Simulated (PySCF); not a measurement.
# Accurate constants of AlI, step by step

Aim: bond length, wavenumber and bond energy of AlI near the limit of CCSD(T), built from two basis sets and any small corrections listed.

Method: CCSD(T) on RHF, scalar-relativistic core potentials; program: PySCF 2.14.0.

2 further runs of the same task are left out: 2 set aside as unsound or not needed.

### 1 The job

```
molecule             : AlI
state                : singlet, unpaired electrons none
smaller basis        : Al cc-pV(T+d)Z, I cc-pVTZ-PP with ECP28
larger basis         : Al cc-pV(Q+d)Z, I cc-pVQZ-PP with ECP28
frozen core orbitals : 14
extrapolation        : correlation as n⁻³ (n = 3, 4), Hartree–Fock as (n+1)·exp(−9√n)
corrections          : core–valence correlation
distances (Å)        : 2.2599, 2.3626, 2.4653, 2.5680, 2.6708, 2.7992, 2.9276
masses (u)           : 26.9815, 126.9045
dissociation limit   : Al + I
```

Started as:

```
$ OMP_NUM_THREADS=4 python comp.py task.json out
```

### 2 The runs

What does the calculation give? Wanted: for each run, Re; ωe; ωexe; αe; De.

**Answer**, as computed:

```csv
level,Re (Å),ωe (cm⁻¹),ωexe (cm⁻¹),αe (cm⁻¹),De (eV)
CCSD(T)/cc-pVTZ(-PP),2.5610,318.7,0.958,0.000524,3.788
CCSD(T)/cc-pVQZ(-PP),2.5553,316.4,0.982,0.000545,3.904
HF/CBS,2.5777,302.7,0.990,0.000560,2.851
MP2/CBS,2.5501,317.1,0.989,0.000552,4.103
CCSD/CBS,2.5525,315.7,0.999,0.000555,3.855
CCSD(T)/CBS,2.5529,315.7,0.990,0.000553,3.994
CCSD(T)/CBS+CV,2.5384,317.8,1.01,0.000563,4.053
```

Differences from the measured constants:

```csv
level,Re (mÅ),ωe (%)
CCSD(T)/cc-pVTZ(-PP),+24,+0.8
CCSD(T)/cc-pVQZ(-PP),+18,+0.1
HF/CBS,+41,-4.2
MP2/CBS,+13,+0.3
CCSD/CBS,+15,-0.1
CCSD(T)/CBS,+16,-0.1
CCSD(T)/CBS+CV,+1,+0.5
```

What this shows: The last step gives Re = 2.5384 Å, ωe = 317.8 cm⁻¹ and De = 4.053 eV; the smaller basis alone is off from it by +22.6 mÅ and -0.27 eV. Near the minimum the mean field binds by 2.85 eV and correlation adds 1.14 eV of binding. Measured (Huber and Herzberg, Constants of Diatomic Molecules, 1979): Re = 2.537102 Å, ωe = 316.1 cm⁻¹, so the last step misses by +1.3 mÅ and +1.7 cm⁻¹. T1 is 0.014. Spin–orbit coupling and excitations beyond (T) are left out.

**Sources of the measured values.**

Huber and Herzberg, Constants of Diatomic Molecules, 1979 reports, for the gas: bond length Re 2.5371 Å; harmonic wavenumber ωe 316.1 cm⁻¹.
